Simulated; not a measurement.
**TiCo (Pm-3m): from the first guess to the electronic structure**

Aim: bring TiCo (Pm-3m) to zero pressure, then compute its bands, density of states and charges.

Computed with an electronic-structure code (DFT r²SCAN, scalar-relativistic, plane waves, PAW (the target; the first runs use scalar-relativistic PBE), unless a step's input says otherwise).

**1. Starting point**

It takes space group Pm-3m (No. 221, cubic). The conventional cell has a = 2.986 Å, b = 2.986 Å, c = 2.986 Å, α = 90.00°, β = 90.00°, γ = 90.00°. Around Ti (site symmetry m-3m) lie 8 Co at 2.59 Å. Co (site symmetry m-3m) is surrounded by 8 Ti at 2.59 Å.

Structure file:

```xyz
2
Lattice="2.9861 0.0000 0.0000 0.0000 2.9861 0.0000 0.0000 0.0000 2.9861" Properties=species:S:1:pos:R:3 pbc="T T T"
Ti    0.0000    0.0000    0.0000
Co    1.4931    1.4931    1.4931
```

Starting moments: Co 1.50 μB.

**2. The first run (PBE, 6×6×6 mesh)**

File input.yaml:

```yaml
crystal:
  lattice:
    - [2.98611099, 0.0, 0.0]
    - [0.0, 2.98611099, 0.0]
    - [0.0, 0.0, 2.98611099]
  atoms:
    - { symbol: Ti, position: [0.0, 0.0, 0.0] }
    - { symbol: Co, position: [0.5, 0.5, 0.5], spin: 1.5 }
basis:
  ecutwfc: 420
  ecutrho_ratio: 4
kpoints:
  mp_grid: { grid: [6, 6, 6] }
hamiltonian:
  xc: pbe
scf:
  occupations: { method: gaussian, width: 0.05 }
output:
  forces: true
  stress: true
  eigenvalues: true
  populations: true
magnetization:
  spin_polarized: true
```

Run with:

```sh
$ dft run input.yaml --threads 2 --pin off --max-ram 5120MiB --backend cpu --events-out ev --progress --plain --runs-dir out
```

The program printed, cut to the lines that bear on the results:

```text
Warning: RAYON_NUM_THREADS=2 ignored (pool sized by the plan → 2); use --threads N
[...]
Pseudopotentials: kind: paw
Pseudopotential: Ti, paw, valence charge 12, recommended cutoff 420 eV (normal), Ti.paw
Pseudopotential: Co, paw, valence charge 17, recommended cutoff 420 eV (normal), Co.paw
Functional definition: PBE
[...]
Crystal: 2 atoms, lattice volume = 26.627 Å³
Basis set: ecut = 420 eV, 485 PW (Γ), exchange–correlation on 40×40×40 points (8 copies of the dense FFT grid, shifted against one another)
Bands: 20, of which v1, the nominal top of the filled ones, is band 15 counted from 1 (14 counted from 0)
Symmetry: 48 space group operations
Space group: Pm-3m (ITA 221), of the structure as read, at distance tolerance 3.0e-5 Å
Magnetic group: BNS 221.92 (UNI 1594), of the structure as read, at distance tolerance 3.0e-5 Å
k-points: 20 of 216
[...]
Starting moments: Σ|m| = 1.5 μB on 1 of 2 sites
[...]
SCF iter   1: F=—  HF=-7626.417853 eV  |F-HF|=—  |Δ(HF+E_count)|=         —  Δρ=6.94e-2 (↑6.94e-2 ↓4.24e-2)  dr2=1.68e0  dr2_m=2.21e-1  M=0.968 μB ∫|m|=1.196 μB  β_m=0.30  ethr=3.10e-3  ⟨swp⟩=3.7  Hψ=2971  notcnv=0
[...]
SCF iter  19: F=-7626.609677 eV  HF=-7626.609677 eV  |F-HF|=2.82e-11  |Δ(HF+E_count)|=  8.00e-11  Δρ=9.59e-7 (↑9.59e-7 ↓7.49e-7)  dr2=2.08e-11  dr2_m=1.67e-10  M=0.388 μB ∫|m|=0.697 μB  ethr=7.27e-12  ⟨swp⟩=4.8  Hψ=2453  notcnv=0
[...]
at 1 of the mixer's solves, the last at iteration 7, it left a direction of its history that read negative out of its fit and stepped the other way along it
SCF converged after 19 iterations
Magnetization: 0.3884 μB (14.6942 up, 14.3058 down)
Absolute magnetization: 0.6969 μB (∫|ρ↑−ρ↓|, with the PAW one-centre terms)
Spin contamination: 0.0304 ħ² per cell (⟨S²⟩ above its minimum at these occupations)
Per-site moments (μB) at R_I (Å): [(-0.08610213062721969, 1.0667447900422087), (0.5409449562348622, 1.0667447900422087)]
Free energy (F): -7626.609677 eV
[...]
E sigma→0 (E₀):  -7626.608225 eV
Entropy (-TS):   -0.002905 eV (-1.453 meV/atom)
Fermi energy:    16.672151 eV
[...]
--- Forces (eV/Å), atoms counted from 1 ---
  atom   1  Ti    -0.00000000    -0.00000000    -0.00000000
  atom   2  Co     0.00000000    -0.00000000    -0.00000000
[...]
--- Stress (GPa, compression-positive) ---
       -1.944395       0.000000       0.000000
       -0.000000      -1.944395       0.000000
        0.000000       0.000000      -1.944395
  P = ⅓ Tr σ = -1.9444 GPa (-19.444 kbar)
--- Band table (eV; the first three rows and the last of 40) ---
  k-point 0 ↑: bands = ["-78.7266", "-41.9983", "-41.9983", "-41.9983", "-40.4849", "-16.5910", "-16.5910", "-16.5910", "8.9539", "12.6763", "12.6763", "14.9804", "14.9804", "14.9804", "17.2730", "17.2730", "19.3407", "19.3407", "19.3407", "25.5417"]
[...]
--- Löwdin populations: 2 sites ---
  site symbol       q [e]    m [muB]
     0     Ti     11.8033    -0.1282
     1     Co     16.8396     0.5443
  spilling = 0.012315 (of n_electrons = 29.000000)
```

Run time: 3 s. Hardware: 2 threads of Intel Xeon Platinum 8488C (Sapphire Rapids), shared host; peak memory 0.38 GiB.

In short: volume 13.313 Å³/atom, pressure -1.94 GPa, a metal on this mesh, moments in the atoms' spheres Ti -0.09; Co 0.54 μB.

**3. Volume 13.141 Å³/atom (PBE, 6×6×6 mesh)**

Edit input.yaml of step 2 so:

```diff
@@ -2,8 +2,8 @@
   lattice:
-    - [2.98611099, 0.0, 0.0]
-    - [0.0, 2.98611099, 0.0]
-    - [0.0, 0.0, 2.98611099]
+    - [2.9731522153, 0.0, 0.0]
+    - [0.0, 2.9731522153, 0.0]
+    - [0.0, 0.0, 2.9731522153]
   atoms:
     - { symbol: Ti, position: [0.0, 0.0, 0.0] }
-    - { symbol: Co, position: [0.5, 0.5, 0.5], spin: 1.5 }
+    - { symbol: Co, position: [0.5, 0.5, 0.5], spin: 0.6 }
 basis:
```

Run with:

```sh
$ dft run input.yaml --threads 2 --pin off --max-ram 5120MiB --backend cpu --events-out ev --progress --plain --runs-dir out
```

The program printed, cut to the lines that bear on the results:

```text
Warning: RAYON_NUM_THREADS=2 ignored (pool sized by the plan → 2); use --threads N
[...]
Pseudopotentials: kind: paw
Pseudopotential: Ti, paw, valence charge 12, recommended cutoff 420 eV (normal), Ti.paw
Pseudopotential: Co, paw, valence charge 17, recommended cutoff 420 eV (normal), Co.paw
Functional definition: PBE
[...]
Crystal: 2 atoms, lattice volume = 26.282 Å³
Basis set: ecut = 420 eV, 485 PW (Γ), exchange–correlation on 40×40×40 points (8 copies of the dense FFT grid, shifted against one another)
Bands: 19, of which v1, the nominal top of the filled ones, is band 15 counted from 1 (14 counted from 0)
Symmetry: 48 space group operations
Space group: Pm-3m (ITA 221), of the structure as read, at distance tolerance 3.0e-5 Å
Magnetic group: BNS 221.92 (UNI 1594), of the structure as read, at distance tolerance 3.0e-5 Å
k-points: 20 of 216
[...]
Starting moments: Σ|m| = 0.6 μB on 1 of 2 sites
[...]
Free energy (F): -7626.611452 eV
[...]
E sigma→0 (E₀):  -7626.610015 eV
Entropy (-TS):   -0.002872 eV (-1.436 meV/atom)
Fermi energy:    16.925101 eV
[...]
--- Forces (eV/Å), atoms counted from 1 ---
  atom   1  Ti    -0.00000000    -0.00000000    -0.00000000
  atom   2  Co     0.00000000    -0.00000000    -0.00000000
[...]
--- Stress (GPa, compression-positive) ---
        0.334916       0.000000       0.000000
        0.000000       0.334916       0.000000
        0.000000       0.000000       0.334916
  P = ⅓ Tr σ = 0.3349 GPa (3.349 kbar)
--- Band table (eV; the first three rows and the last of 40) ---
  k-point 0 ↑: bands = ["-78.4807", "-41.7529", "-41.7529", "-41.7529", "-40.2079", "-16.3108", "-16.3108", "-16.3108", "9.1586", "12.8685", "12.8685", "15.2179", "15.2179", "15.2179", "17.5426", "17.5426", "19.6427", "19.6427", "19.6427"]
[...]
--- Löwdin populations: 2 sites ---
  site symbol       q [e]    m [muB]
     0     Ti     11.8079    -0.1188
     1     Co     16.8378     0.5337
  spilling = 0.012216 (of n_electrons = 29.000000)
```

Wall time 4 s (2 threads of Intel Xeon Platinum 8488C (Sapphire Rapids), shared host); peak memory 0.35 GiB.

In short: volume 13.141 Å³/atom, pressure 0.33 GPa, no gap, moments in the atoms' spheres Ti -0.08; Co 0.53 μB.

**4. First run at r²SCAN**

Edit input.yaml of step 3 so:

```diff
@@ -7,10 +7,10 @@
     - { symbol: Ti, position: [0.0, 0.0, 0.0] }
-    - { symbol: Co, position: [0.5, 0.5, 0.5], spin: 0.6 }
+    - { symbol: Co, position: [0.5, 0.5, 0.5], spin: 1.5 }
 basis:
-  ecutwfc: 420
+  ecutwfc: 500
   ecutrho_ratio: 4
 kpoints:
-  mp_grid: { grid: [6, 6, 6] }
+  mp_grid: { grid: [16, 16, 16] }
 hamiltonian:
-  xc: pbe
+  xc: r2scan
 scf:
```

Run with:

```sh
$ dft run input.yaml --threads 2 --pin off --max-ram 5120MiB --backend cpu --events-out ev --progress --plain --runs-dir out
```

The program printed, cut to the lines that bear on the results:

```text
Warning: RAYON_NUM_THREADS=2 ignored (pool sized by the plan → 2); use --threads N
[...]
Pseudopotentials: kind: paw
Pseudopotential: Ti, paw, valence charge 12, recommended cutoff 500 eV (meta_gga), Ti.paw
Pseudopotential: Co, paw, valence charge 17, recommended cutoff 500 eV (meta_gga), Co.paw
Functional definition: r2SCAN
[...]
Crystal: 2 atoms, lattice volume = 26.282 Å³
Basis set: ecut = 500 eV, 691 PW (Γ), exchange–correlation on 96×96×96 points (64 copies of the dense FFT grid, shifted against one another)
Bands: 20, of which v1, the nominal top of the filled ones, is band 15 counted from 1 (14 counted from 0)
Symmetry: 48 space group operations
Space group: Pm-3m (ITA 221), of the structure as read, at distance tolerance 3.0e-5 Å
Magnetic group: BNS 221.92 (UNI 1594), of the structure as read, at distance tolerance 3.0e-5 Å
k-points: 165 of 4096
[...]
Starting moments: Σ|m| = 1.5 μB on 1 of 2 sites
[...]
Absolute magnetization: 1.8641 μB (∫|ρ↑−ρ↓|, with the PAW one-centre terms)
Spin contamination: 0.2827 ħ² per cell (⟨S²⟩ above its minimum at these occupations)
Per-site moments (μB) at R_I (Å): [(-0.24634477169381647, 1.0621154559542096), (1.3679092480317432, 1.0621154559542096)]
Free energy (F): -7636.756345 eV
[...]
E sigma→0 (E₀):  -7636.755428 eV
Entropy (-TS):   -0.001833 eV (-0.917 meV/atom)
Fermi energy:    16.886375 eV
[...]
--- Forces (eV/Å), atoms counted from 1 ---
  atom   1  Ti     0.00000000    -0.00000000     0.00000000
  atom   2  Co     0.00000000    -0.00000000    -0.00000000
[...]
--- Stress (GPa, compression-positive) ---
        2.364900       0.000000       0.000000
        0.000000       2.364900       0.000000
        0.000000       0.000000       2.364900
  P = ⅓ Tr σ = 2.3649 GPa (23.649 kbar)
--- Band table (eV; the first three rows and the last of 330) ---
[... band rows left out ...]
[...]
--- Löwdin populations: 2 sites ---
  site symbol       q [e]    m [muB]
     0     Ti     11.8285    -0.3637
     1     Co     16.7557     1.3606
  spilling = 0.014335 (of n_electrons = 29.000000)
```

Run time: 26 s. Hardware: 2 threads of Intel Xeon Platinum 8488C (Sapphire Rapids), shared host; peak memory 0.59 GiB.

Read off: volume 13.141 Å³/atom, pressure 2.36 GPa, no gap, moments in the atoms' spheres Ti -0.25; Co 1.37 μB.

**5. Stepping to 13.348 Å³/atom**

Edit input.yaml of step 4 so:

```diff
@@ -2,5 +2,5 @@
   lattice:
-    - [2.9731522153, 0.0, 0.0]
-    - [0.0, 2.9731522153, 0.0]
-    - [0.0, 0.0, 2.9731522153]
+    - [2.9886957192, 0.0, 0.0]
+    - [0.0, 2.9886957192, 0.0]
+    - [0.0, 0.0, 2.9886957192]
   atoms:
```

Run with:

```sh
$ dft run input.yaml --threads 2 --pin off --max-ram 5120MiB --backend cpu --events-out ev --progress --plain --runs-dir out
```

The program printed, cut to the lines that bear on the results:

```text
Warning: RAYON_NUM_THREADS=2 ignored (pool sized by the plan → 2); use --threads N
[...]
Pseudopotentials: kind: paw
Pseudopotential: Ti, paw, valence charge 12, recommended cutoff 500 eV (meta_gga), Ti.paw
Pseudopotential: Co, paw, valence charge 17, recommended cutoff 500 eV (meta_gga), Co.paw
Functional definition: r2SCAN
[...]
Crystal: 2 atoms, lattice volume = 26.696 Å³
Basis set: ecut = 500 eV, 691 PW (Γ), exchange–correlation on 96×96×96 points (64 copies of the dense FFT grid, shifted against one another)
Bands: 20, of which v1, the nominal top of the filled ones, is band 15 counted from 1 (14 counted from 0)
Symmetry: 48 space group operations
Space group: Pm-3m (ITA 221), of the structure as read, at distance tolerance 3.0e-5 Å
Magnetic group: BNS 221.92 (UNI 1594), of the structure as read, at distance tolerance 3.0e-5 Å
k-points: 165 of 4096
[...]
Starting moments: Σ|m| = 1.5 μB on 1 of 2 sites
[...]
Absolute magnetization: 1.9280 μB (∫|ρ↑−ρ↓|, with the PAW one-centre terms)
Spin contamination: 0.3061 ħ² per cell (⟨S²⟩ above its minimum at these occupations)
Per-site moments (μB) at R_I (Å): [(-0.26803894247340126, 1.067668147016214), (1.399337742284536, 1.067668147016214)]
Free energy (F): -7636.759105 eV
[...]
E sigma→0 (E₀):  -7636.758181 eV
Entropy (-TS):   -0.001848 eV (-0.924 meV/atom)
Fermi energy:    16.579383 eV
[...]
--- Forces (eV/Å), atoms counted from 1 ---
  atom   1  Ti    -0.00000000     0.00000000     0.00000000
  atom   2  Co     0.00000000     0.00000000     0.00000000
[...]
--- Stress (GPa, compression-positive) ---
       -0.199721       0.000000       0.000000
        0.000000      -0.199721       0.000000
        0.000000       0.000000      -0.199721
  P = ⅓ Tr σ = -0.1997 GPa (-1.997 kbar)
--- Band table (eV; the first three rows and the last of 330) ---
[... band rows left out ...]
[...]
--- Löwdin populations: 2 sites ---
  site symbol       q [e]    m [muB]
     0     Ti     11.8243    -0.3926
     1     Co     16.7532     1.3932
  spilling = 0.014568 (of n_electrons = 29.000000)
```

Run time: 27 s. Hardware: 2 threads of Intel Xeon Platinum 8488C (Sapphire Rapids), shared host; peak memory 0.57 GiB.

This gives: volume 13.348 Å³/atom, pressure -0.20 GPa, no gap, moments in the atoms' spheres Ti -0.27; Co 1.40 μB.

**6. Stepping to 13.331 Å³/atom**

Edit input.yaml of step 5 so:

```diff
@@ -2,8 +2,8 @@
   lattice:
-    - [2.9886957192, 0.0, 0.0]
-    - [0.0, 2.9886957192, 0.0]
-    - [0.0, 0.0, 2.9886957192]
+    - [2.987442185, 0.0, 0.0]
+    - [0.0, 2.987442185, 0.0]
+    - [0.0, 0.0, 2.987442185]
   atoms:
     - { symbol: Ti, position: [0.0, 0.0, 0.0] }
-    - { symbol: Co, position: [0.5, 0.5, 0.5], spin: 1.5 }
+    - { symbol: Co, position: [0.5, 0.5, 0.5], spin: 1.54 }
 basis:
```

Run with:

```sh
$ dft run input.yaml --threads 2 --pin off --max-ram 5120MiB --backend cpu --events-out ev --progress --plain --runs-dir out
```

The program printed, cut to the lines that bear on the results:

```text
Warning: RAYON_NUM_THREADS=2 ignored (pool sized by the plan → 2); use --threads N
[...]
Pseudopotentials: kind: paw
Pseudopotential: Ti, paw, valence charge 12, recommended cutoff 500 eV (meta_gga), Ti.paw
Pseudopotential: Co, paw, valence charge 17, recommended cutoff 500 eV (meta_gga), Co.paw
Functional definition: r2SCAN
[...]
Crystal: 2 atoms, lattice volume = 26.662 Å³
Basis set: ecut = 500 eV, 691 PW (Γ), exchange–correlation on 96×96×96 points (64 copies of the dense FFT grid, shifted against one another)
Bands: 20, of which v1, the nominal top of the filled ones, is band 15 counted from 1 (14 counted from 0)
Symmetry: 48 space group operations
Space group: Pm-3m (ITA 221), of the structure as read, at distance tolerance 3.0e-5 Å
Magnetic group: BNS 221.92 (UNI 1594), of the structure as read, at distance tolerance 3.0e-5 Å
k-points: 165 of 4096
[...]
Starting moments: Σ|m| = 1.54 μB on 1 of 2 sites
[...]
Absolute magnetization: 1.9231 μB (∫|ρ↑−ρ↓|, with the PAW one-centre terms)
Spin contamination: 0.3043 ħ² per cell (⟨S²⟩ above its minimum at these occupations)
Per-site moments (μB) at R_I (Å): [(-0.26643889663253456, 1.0672203401257574), (1.3968689112056372, 1.0672203401257574)]
Free energy (F): -7636.759120 eV
[...]
E sigma→0 (E₀):  -7636.758198 eV
Entropy (-TS):   -0.001845 eV (-0.922 meV/atom)
Fermi energy:    16.603989 eV
[...]
--- Forces (eV/Å), atoms counted from 1 ---
  atom   1  Ti    -0.00000000    -0.00000000     0.00000000
  atom   2  Co    -0.00000000    -0.00000000     0.00000000
[...]
--- Stress (GPa, compression-positive) ---
        0.001516      -0.000000       0.000000
        0.000000       0.001516       0.000000
        0.000000       0.000000       0.001516
  P = ⅓ Tr σ = 0.0015 GPa (0.015 kbar)
--- Band table (eV; the first three rows and the last of 330) ---
[... band rows left out ...]
[...]
--- Löwdin populations: 2 sites ---
  site symbol       q [e]    m [muB]
     0     Ti     11.8246    -0.3904
     1     Co     16.7534     1.3907
  spilling = 0.014551 (of n_electrons = 29.000000)
```

Wall time 26 s (2 threads of Intel Xeon Platinum 8488C (Sapphire Rapids), shared host); peak memory 0.6 GiB.

In short: volume 13.331 Å³/atom, pressure 0.00 GPa, no gap, moments in the atoms' spheres Ti -0.27; Co 1.40 μB.

**7. Pressure against volume so far**

```
step   level      mesh  relaxed  volume (Å³/atom)  pressure (GPa)
   2     PBE     6×6×6  nothing            13.313           -1.94
   3     PBE     6×6×6  nothing            13.141            0.33
   4  r²SCAN  16×16×16  nothing            13.141            2.36
   5  r²SCAN  16×16×16  nothing            13.348           -0.20
   6  r²SCAN  16×16×16  nothing            13.331            0.00
```

(Continued in part 2 of 2.)
